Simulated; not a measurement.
# WNH+ (quartet): PBE, r2SCAN, PBE0, B3LYP, wB97X-V, wB97M-V over vertical gaps between states and displaced geometries, def2-SVP

How well do these functionals follow the top wave-function level for WNH+ (quartet) over vertical gaps between states and displaced geometries?

Computed with an electronic-structure code, Gaussian basis. Level: def2-SVP, all electrons in the functionals.

To be run: PBE, r2SCAN, PBE0, B3LYP, wB97X-V, wB97M-V, at charge 1, quartet; charge 1, doublet; charge 1, sextet; displaced geometry v1; displaced geometry v2 (not every functional at every point).

13 further runs of the same task are left out: 6 that didn't finish, 7 set aside as unsound or not needed.

## 1. What is computed

The geometry is a PBE0/def2-TZVP stationary point (not a proven minimum). No spin-orbit coupling is included. Elements past krypton take def2 core potentials.

3 atoms, charge 1, spin multiplicity 4.

Atoms are counted from 1 here; the program's logs count them from 0.

Bond lengths: W1–N2 1.681 Å, N2–H3 1.018 Å. Angles: W1–N2–H3 180.0°.

No dispersion term is added; wB97X-V, wB97M-V hold VV10 nonlocal correlation. B3LYP takes the VWN-RPA correlation.

The geometry shown and the zero of energy belong to the point charge 1, quartet. The yardstick, UCCSD(T), and other wave-function levels (R restricted, U unrestricted, valence and pair active spaces) come from earlier runs.

## 2. PBE, charge 1, quartet

in.yaml reads:

```yaml
crystal:
  periodic: [false, false, false]
  atoms:
    - {symbol: W, position_ang: [0.000000, 0.000000, 1.460058]}
    - {symbol: N, position_ang: [0.000000, 0.000000, -0.220962]}
    - {symbol: H, position_ang: [0.000000, 0.000000, -1.239096]}
basis:
  gaussian: {orbitals: def2-SVP}
total_charge: 1
magnetization: {spin_polarized: true, initial_magnetization: 3}
hamiltonian: {xc: {name: PBE}}
output: {orbitals: {seedname: orbitals}}
```

On the command line:

```bash
dft run in.yaml --threads 1 --pin off --events-out ev --progress --plain --max-ram 2393MiB
```

The log of the run, cut to the lines that bear on the results:

```text
Functional definition: PBE
  name "PBE"
  cite "Perdew, Burke & Ernzerhof, Phys. Rev. Lett. 77, 3865 (1996) doi:10.1103/PhysRevLett.77.3865"
  parent pbe
[...]
537 factors; their error is unknown
[...]
mean field -3320.39870278 eV, -122.0224016801 hartree, gradient 5.6e-5 eV, S^2 3.794753; 0 other end points of the search recorded, 0 dependent functions left out
reference -3320.39874331 eV, -122.0224031696 hartree; 12, 9 occupied and 39, 42 virtual orbitals, 537 factors
Total energy: -3320.39874331 eV, -122.0224031696 hartree
```

It took 0.84 s on 1 thread of Intel Xeon 6975P-C, shared host.

From the report: ⟨S²⟩ of the determinant 3.795 (pure quartet: 3.75).

## 3. PBE, charge 1, doublet

in.yaml: that of step 2 with these lines changed.

```diff
@@ -9,3 +9,3 @@
 total_charge: 1
-magnetization: {spin_polarized: true, initial_magnetization: 3}
+magnetization: {spin_polarized: true, initial_magnetization: 1}
 hamiltonian: {xc: {name: PBE}}
```

Same command.

The log of the run, cut to the lines that bear on the results:

```text
Functional definition: PBE
  name "PBE"
  cite "Perdew, Burke & Ernzerhof, Phys. Rev. Lett. 77, 3865 (1996) doi:10.1103/PhysRevLett.77.3865"
  parent pbe
[...]
537 factors; their error is unknown
[...]
mean field -3319.77506026 eV, -121.9994832404 hartree, gradient 1.8e-5 eV, S^2 1.688069; 10 other end points of the search recorded, 0 dependent functions left out
reference -3319.77509753 eV, -121.9994846097 hartree; 11, 10 occupied and 40, 41 virtual orbitals, 537 factors
Total energy: -3319.77509753 eV, -121.9994846097 hartree
```

Wall time 4.6 s (1 thread of Intel Xeon 6975P-C, shared host).

From the report: ⟨S²⟩ of the determinant 1.688 (pure doublet: 0.75). The determinant is far from a pure spin state, so its energy mixes those of several spin states (harmless only where they are near-degenerate, as at dissociation).

From charge 1, quartet: +14.4 kcal/mol.

## 4. PBE, charge 1, sextet

in.yaml: that of step 3 with these lines changed.

```diff
@@ -9,3 +9,3 @@
 total_charge: 1
-magnetization: {spin_polarized: true, initial_magnetization: 1}
+magnetization: {spin_polarized: true, initial_magnetization: 5}
 hamiltonian: {xc: {name: PBE}}
```

Same command.

The log of the run, cut to the lines that bear on the results:

```text
Functional definition: PBE
  name "PBE"
  cite "Perdew, Burke & Ernzerhof, Phys. Rev. Lett. 77, 3865 (1996) doi:10.1103/PhysRevLett.77.3865"
  parent pbe
[...]
537 factors; their error is unknown
[...]
mean field -3315.80097474 eV, -121.8534382910 hartree, gradient 1.3e-5 eV, S^2 8.758671; 8 other end points of the search recorded, 0 dependent functions left out
reference -3315.80101950 eV, -121.8534399359 hartree; 13, 8 occupied and 38, 43 virtual orbitals, 537 factors
Total energy: -3315.80101950 eV, -121.8534399359 hartree
```

Wall time 4.3 s (1 thread of Intel Xeon 6975P-C, shared host).

From the report: ⟨S²⟩ of the determinant 8.759 (pure sextet: 8.75).

From charge 1, quartet: +106.0 kcal/mol.

## 5. PBE, displaced geometry v1

in.yaml reads:

```yaml
crystal:
  periodic: [false, false, false]
  atoms:
    - {symbol: W, position_ang: [-0.015433, -0.009008, 1.481698]}
    - {symbol: N, position_ang: [-0.016266, -0.025151, -0.210475]}
    - {symbol: H, position_ang: [0.031698, 0.034159, -1.271223]}
basis:
  gaussian: {orbitals: def2-SVP}
total_charge: 1
magnetization: {spin_polarized: true, initial_magnetization: 3}
hamiltonian: {xc: {name: PBE}}
output: {orbitals: {seedname: orbitals}}
```

Launched as before.

The log of the run, cut to the lines that bear on the results:

```text
Functional definition: PBE
  name "PBE"
  cite "Perdew, Burke & Ernzerhof, Phys. Rev. Lett. 77, 3865 (1996) doi:10.1103/PhysRevLett.77.3865"
  parent pbe
[...]
537 factors; their error is unknown
[...]
mean field -3320.38982742 eV, -122.0220755166 hartree, gradient 4.0e-5 eV, S^2 3.798182; 0 other end points of the search recorded, 0 dependent functions left out
reference -3320.38986789 eV, -122.0220770038 hartree; 12, 9 occupied and 39, 42 virtual orbitals, 537 factors
Total energy: -3320.38986789 eV, -122.0220770038 hartree
```

Run time: 0.78 s. Hardware: 1 thread of Intel Xeon 6975P-C, shared host.

From the report: ⟨S²⟩ of the determinant 3.798 (pure quartet: 3.75).

From charge 1, quartet: +0.2 kcal/mol.

## 6. PBE, displaced geometry v2

in.yaml reads:

```yaml
crystal:
  periodic: [false, false, false]
  atoms:
    - {symbol: W, position_ang: [0.084376, 0.005225, 1.455056]}
    - {symbol: N, position_ang: [-0.080498, 0.013599, -0.214371]}
    - {symbol: H, position_ang: [-0.003878, -0.018825, -1.240685]}
basis:
  gaussian: {orbitals: def2-SVP}
total_charge: 1
magnetization: {spin_polarized: true, initial_magnetization: 3}
hamiltonian: {xc: {name: PBE}}
output: {orbitals: {seedname: orbitals}}
```

Same command.

The log of the run, cut to the lines that bear on the results:

```text
Functional definition: PBE
  name "PBE"
  cite "Perdew, Burke & Ernzerhof, Phys. Rev. Lett. 77, 3865 (1996) doi:10.1103/PhysRevLett.77.3865"
  parent pbe
[...]
537 factors; their error is unknown
[...]
mean field -3320.37674301 eV, -122.0215946735 hartree, gradient 4.2e-5 eV, S^2 3.793919; 0 other end points of the search recorded, 0 dependent functions left out
reference -3320.37678361 eV, -122.0215961655 hartree; 12, 9 occupied and 39, 42 virtual orbitals, 537 factors
Total energy: -3320.37678361 eV, -122.0215961655 hartree
```

It took 0.84 s on 1 thread of Intel Xeon 6975P-C, shared host.

From the report: ⟨S²⟩ of the determinant 3.794 (pure quartet: 3.75).

From charge 1, quartet: +0.5 kcal/mol.

## 7. r2SCAN, charge 1, quartet

in.yaml reads:

```yaml
crystal:
  periodic: [false, false, false]
  atoms:
    - {symbol: W, position_ang: [0.000000, 0.000000, 1.460058]}
    - {symbol: N, position_ang: [0.000000, 0.000000, -0.220962]}
    - {symbol: H, position_ang: [0.000000, 0.000000, -1.239096]}
basis:
  gaussian: {orbitals: def2-SVP}
total_charge: 1
magnetization: {spin_polarized: true, initial_magnetization: 3}
hamiltonian: {xc: {name: r2SCAN}}
```

Launched as before.

The log of the run, cut to the lines that bear on the results:

```text
Functional definition: r2SCAN
  name "r2SCAN"
  cite "Furness, Kaplan, Ning, Perdew & Sun, J. Phys. Chem. Lett. 11, 8208 (2020) doi:10.1021/acs.jpclett.0c02405"
  cite "Furness, Kaplan, Ning, Perdew & Sun, J. Phys. Chem. Lett. 11, 9248 (2020) doi:10.1021/acs.jpclett.0c03077"
  parent r2scan
[...]
537 factors; their error is unknown
[...]
mean field -3321.20741420 eV, -122.0521212768 hartree, gradient 1.0e-5 eV, S^2 3.836696; 0 other end points of the search recorded, 0 dependent functions left out
reference -3321.20743429 eV, -122.0521220148 hartree; 12, 9 occupied and 39, 42 virtual orbitals, 537 factors
Total energy: -3321.20743429 eV, -122.0521220148 hartree
```

Run time: 1.7 s. Hardware: 1 thread of Intel Xeon 6975P-C, shared host.

From the report: ⟨S²⟩ of the determinant 3.837 (pure quartet: 3.75).

## 8. r2SCAN, charge 1, doublet

in.yaml: that of step 7 with these lines changed.

```diff
@@ -9,3 +9,3 @@
 total_charge: 1
-magnetization: {spin_polarized: true, initial_magnetization: 3}
+magnetization: {spin_polarized: true, initial_magnetization: 1}
 hamiltonian: {xc: {name: r2SCAN}}
```

The command is unchanged.

The log of the run, cut to the lines that bear on the results:

```text
Functional definition: r2SCAN
  name "r2SCAN"
  cite "Furness, Kaplan, Ning, Perdew & Sun, J. Phys. Chem. Lett. 11, 8208 (2020) doi:10.1021/acs.jpclett.0c02405"
  cite "Furness, Kaplan, Ning, Perdew & Sun, J. Phys. Chem. Lett. 11, 9248 (2020) doi:10.1021/acs.jpclett.0c03077"
  parent r2scan
[...]
537 factors; their error is unknown
[...]
mean field -3320.53297923 eV, -122.0273362486 hartree, gradient 6.0e-5 eV, S^2 1.728301; 1 other end points of the search recorded, 0 dependent functions left out
reference -3320.53299978 eV, -122.0273370037 hartree; 11, 10 occupied and 40, 41 virtual orbitals, 537 factors
Total energy: -3320.53299978 eV, -122.0273370037 hartree
```

Wall time 2.1 s (1 thread of Intel Xeon 6975P-C, shared host).

From the report: ⟨S²⟩ of the determinant 1.728 (pure doublet: 0.75). The determinant is far from a pure spin state, so its energy mixes those of several spin states (harmless only where they are near-degenerate, as at dissociation).

From charge 1, quartet: +15.6 kcal/mol.

## 9. r2SCAN, charge 1, sextet

in.yaml: that of step 8 with these lines changed.

```diff
@@ -9,3 +9,4 @@
 total_charge: 1
-magnetization: {spin_polarized: true, initial_magnetization: 1}
+magnetization: {spin_polarized: true, initial_magnetization: 5}
 hamiltonian: {xc: {name: r2SCAN}}
+output: {forces: true}
```

Same command.

The log of the run:

```text
Functional definition: r2SCAN
  name "r2SCAN"
  cite "Furness, Kaplan, Ning, Perdew & Sun, J. Phys. Chem. Lett. 11, 8208 (2020) doi:10.1021/acs.jpclett.0c02405"
  cite "Furness, Kaplan, Ning, Perdew & Sun, J. Phys. Chem. Lett. 11, 9248 (2020) doi:10.1021/acs.jpclett.0c03077"
  parent r2scan
  parameter k0 = 0.174
  parameter k1 = 0.065
  parameter a1 = 4.9479
  exchange = r2scan_x(k0 = k0, k1 = k1, a1 = a1)
  correlation = r2scan_c
537 factors; their error is unknown
mean field evaluation 1: about -3305.2158 eV, gradient 5.0e1 eV
mean field evaluation 2: about -3247.9013 eV, gradient 1.1e2 eV
mean field evaluation 4: about -3315.9488 eV, gradient 1.4e1 eV
mean field evaluation 8: about -3317.0412 eV, gradient 4.1e-2 eV
mean field evaluation 16: about -3317.0092 eV, gradient 1.3e-4 eV
mean field evaluation 32: about -3316.3895 eV, gradient 1.1e-1 eV
mean field -3317.00921602 eV, -121.8978403393 hartree, gradient 3.1e-5 eV, S^2 8.765223; 4 other end points of the search recorded, 0 dependent functions left out
the calculation of the forces begins
reference -3317.00923828 eV, -121.8978411572 hartree; 13, 8 occupied and 38, 43 virtual orbitals, 537 factors
Total energy: -3317.00923828 eV, -121.8978411572 hartree
Atom 0 at     0.000000     0.000000     1.460058 Å, force    -0.000000    -0.000000    12.484924 eV/Å
Atom 1 at     0.000000     0.000000    -0.220962 Å, force     0.000000     0.000000   -12.079194 eV/Å
Atom 2 at     0.000000     0.000000    -1.239096 Å, force    -0.000000    -0.000000    -0.405731 eV/Å
Dipole moment:     0.000000    -0.000000    -0.237011 e Å
```

Run time: 4.4 s. Hardware: 1 thread of Intel Xeon 6975P-C, shared host.

From the report: ⟨S²⟩ of the determinant 8.765 (pure sextet: 8.75).

From charge 1, quartet: +96.8 kcal/mol.

## 10. r2SCAN, displaced geometry v1

in.yaml reads:

```yaml
crystal:
  periodic: [false, false, false]
  atoms:
    - {symbol: W, position_ang: [-0.015433, -0.009008, 1.481698]}
    - {symbol: N, position_ang: [-0.016266, -0.025151, -0.210475]}
    - {symbol: H, position_ang: [0.031698, 0.034159, -1.271223]}
basis:
  gaussian: {orbitals: def2-SVP}
total_charge: 1
magnetization: {spin_polarized: true, initial_magnetization: 3}
hamiltonian: {xc: {name: r2SCAN}}
```

Launched as before.

The log of the run, cut to the lines that bear on the results:

```text
Functional definition: r2SCAN
  name "r2SCAN"
  cite "Furness, Kaplan, Ning, Perdew & Sun, J. Phys. Chem. Lett. 11, 8208 (2020) doi:10.1021/acs.jpclett.0c02405"
  cite "Furness, Kaplan, Ning, Perdew & Sun, J. Phys. Chem. Lett. 11, 9248 (2020) doi:10.1021/acs.jpclett.0c03077"
  parent r2scan
[...]
537 factors; their error is unknown
[...]
mean field -3321.18393836 eV, -122.0512585554 hartree, gradient 9.8e-6 eV, S^2 3.844822; 0 other end points of the search recorded, 0 dependent functions left out
reference -3321.18395857 eV, -122.0512592980 hartree; 12, 9 occupied and 39, 42 virtual orbitals, 537 factors
Total energy: -3321.18395857 eV, -122.0512592980 hartree
```

It took 1.7 s on 1 thread of Intel Xeon 6975P-C, shared host.

From the report: ⟨S²⟩ of the determinant 3.845 (pure quartet: 3.75).

From charge 1, quartet: +0.5 kcal/mol.

## 11. r2SCAN, displaced geometry v2

in.yaml reads:

```yaml
crystal:
  periodic: [false, false, false]
  atoms:
    - {symbol: W, position_ang: [0.084376, 0.005225, 1.455056]}
    - {symbol: N, position_ang: [-0.080498, 0.013599, -0.214371]}
    - {symbol: H, position_ang: [-0.003878, -0.018825, -1.240685]}
basis:
  gaussian: {orbitals: def2-SVP}
total_charge: 1
magnetization: {spin_polarized: true, initial_magnetization: 3}
hamiltonian: {xc: {name: r2SCAN}}
```

Launched as before.

The log of the run, cut to the lines that bear on the results:

```text
Functional definition: r2SCAN
  name "r2SCAN"
  cite "Furness, Kaplan, Ning, Perdew & Sun, J. Phys. Chem. Lett. 11, 8208 (2020) doi:10.1021/acs.jpclett.0c02405"
  cite "Furness, Kaplan, Ning, Perdew & Sun, J. Phys. Chem. Lett. 11, 9248 (2020) doi:10.1021/acs.jpclett.0c03077"
  parent r2scan
[...]
537 factors; their error is unknown
[...]
mean field -3321.18163163 eV, -122.0511737847 hartree, gradient 5.4e-5 eV, S^2 3.834617; 0 other end points of the search recorded, 0 dependent functions left out
reference -3321.18165172 eV, -122.0511745228 hartree; 12, 9 occupied and 39, 42 virtual orbitals, 537 factors
Total energy: -3321.18165172 eV, -122.0511745228 hartree
```

Run time: 1.6 s. Hardware: 1 thread of Intel Xeon 6975P-C, shared host.

From the report: ⟨S²⟩ of the determinant 3.835 (pure quartet: 3.75).

From charge 1, quartet: +0.6 kcal/mol.

## 12. PBE0, charge 1, quartet

in.yaml reads:

```yaml
crystal:
  periodic: [false, false, false]
  atoms:
    - {symbol: W, position_ang: [0.000000, 0.000000, 1.460058]}
    - {symbol: N, position_ang: [0.000000, 0.000000, -0.220962]}
    - {symbol: H, position_ang: [0.000000, 0.000000, -1.239096]}
basis:
  gaussian: {orbitals: def2-SVP}
total_charge: 1
magnetization: {spin_polarized: true, initial_magnetization: 3}
hamiltonian: {xc: {name: PBE0}}
output: {orbitals: {seedname: orbitals}}
```

The command is unchanged.

The log of the run, cut to the lines that bear on the results:

```text
Functional definition: PBE0
  name "PBE0"
  cite "Adamo & Barone, J. Chem. Phys. 110, 6158 (1999) doi:10.1063/1.478522"
  cite "Perdew, Burke & Ernzerhof, Phys. Rev. Lett. 77, 3865 (1996) doi:10.1103/PhysRevLett.77.3865"
  parent pbe
[...]
512 factors; integrals over basis functions are off by at most 9.6e-4 eV
[...]
mean field -3318.94510745 eV, -121.9689830368 hartree, gradient 5.3e-5 eV, S^2 3.829244; 0 other end points of the search recorded, 0 dependent functions left out
reference -3318.94513833 eV, -121.9689841717 hartree; 12, 9 occupied and 39, 42 virtual orbitals, 512 factors
Total energy: -3318.94513833 eV, -121.9689841717 hartree
```

It took 1.2 s on 1 thread of Intel Xeon 6975P-C, shared host.

From the report: ⟨S²⟩ of the determinant 3.829 (pure quartet: 3.75).

Orbitals, density, ELF and potential are computed afterwards from the orbital file.

Frontier orbitals at PBE0/def2-SVP (alpha spin), with the share of their density that lies nearest to each atom:

```tsv
orbital	energy (eV)	lies on
HOMO-1	-13.07	W1 98 %
HOMO	-12.99	W1 93 %
LUMO	-7.99	W1 67 %; N2 27 %
```

ELF in a plane through or near 3 of the atoms.

Ten even steps from '0' (0.00) to '9' (0.99):
```
0000000000000000000000000000
0000000000000000011110000000
0000000000000000112221000000
0000000000001111122221100000
0000000000012221122322100000
0000000000123542123321100000
0000000234345763234431000000
0000002788777884367752000000
0000006899986585576775100000
0000007999995165660186300000
0000017999995265650186300000
0000006899986485576775200000
0000003688777784357752000000
0000000234345763234431000000
0000000000123542123321100000
0000000000012221122322100000
0000000000001111122221100000
0000000000000000112221000000
0000000000000000011110000000
0000000000000000000000000000
```
The map spans 8.1 Å across and 5.2 Å up, centred on the molecule. Atoms in the plane (x, y in Å): W1 (1.5, 0.0), N2 (-0.2, 0.0), H3 (-1.2, 0.0).

log10 of the density (e/Å³) in the same plane.

Values, 10 rows by 14 columns:
```
-4.0 -4.0 -4.0 -4.0 -4.0 -4.0 -3.4 -3.0 -2.7 -2.6 -2.7 -3.0 -3.5 -4.0
-4.0 -4.0 -4.0 -4.0 -3.6 -2.9 -2.4 -2.1 -1.8 -1.7 -1.8 -2.2 -2.9 -3.6
-4.0 -4.0 -4.0 -3.6 -2.7 -2.1 -1.6 -1.4 -1.2 -1.1 -1.2 -1.8 -2.5 -3.3
-4.0 -4.0 -3.9 -2.7 -1.7 -1.1 -0.6 -0.5 -0.4 -0.1 -0.4 -1.2 -2.1 -3.0
-4.0 -4.0 -3.4 -2.0 -0.8 -0.1  0.4  0.3  0.4  0.7  0.5 -0.7 -1.9 -2.9
-4.0 -4.0 -3.3 -1.9 -0.6  0.2  0.8  0.5  0.6 -0.7  0.7 -0.5 -1.9 -2.9
-4.0 -4.0 -3.6 -2.3 -1.2 -0.5 -0.1  0.0  0.0  0.5  0.1 -0.9 -2.0 -2.9
-4.0 -4.0 -4.0 -3.1 -2.2 -1.6 -1.1 -0.9 -0.8 -0.6 -0.8 -1.5 -2.3 -3.1
-4.0 -4.0 -4.0 -3.9 -3.0 -2.3 -1.9 -1.6 -1.4 -1.3 -1.4 -1.9 -2.6 -3.4
-4.0 -4.0 -4.0 -4.0 -4.0 -3.5 -2.9 -2.5 -2.3 -2.1 -2.3 -2.6 -3.2 -3.8
```
The map spans 8.1 Å across and 5.2 Å up, centred on the molecule. Atoms in the plane (x, y in Å): W1 (1.5, 0.0), N2 (-0.2, 0.0), H3 (-1.2, 0.0).

On the surface of density 0.002 e/bohr³ the electrostatic potential runs from 4.83 V near N2 to 11.21 V near W1.

The spin density lies nearest to W1 88 %; N2 11 % (beta excess).

[end of part 1 of 3]
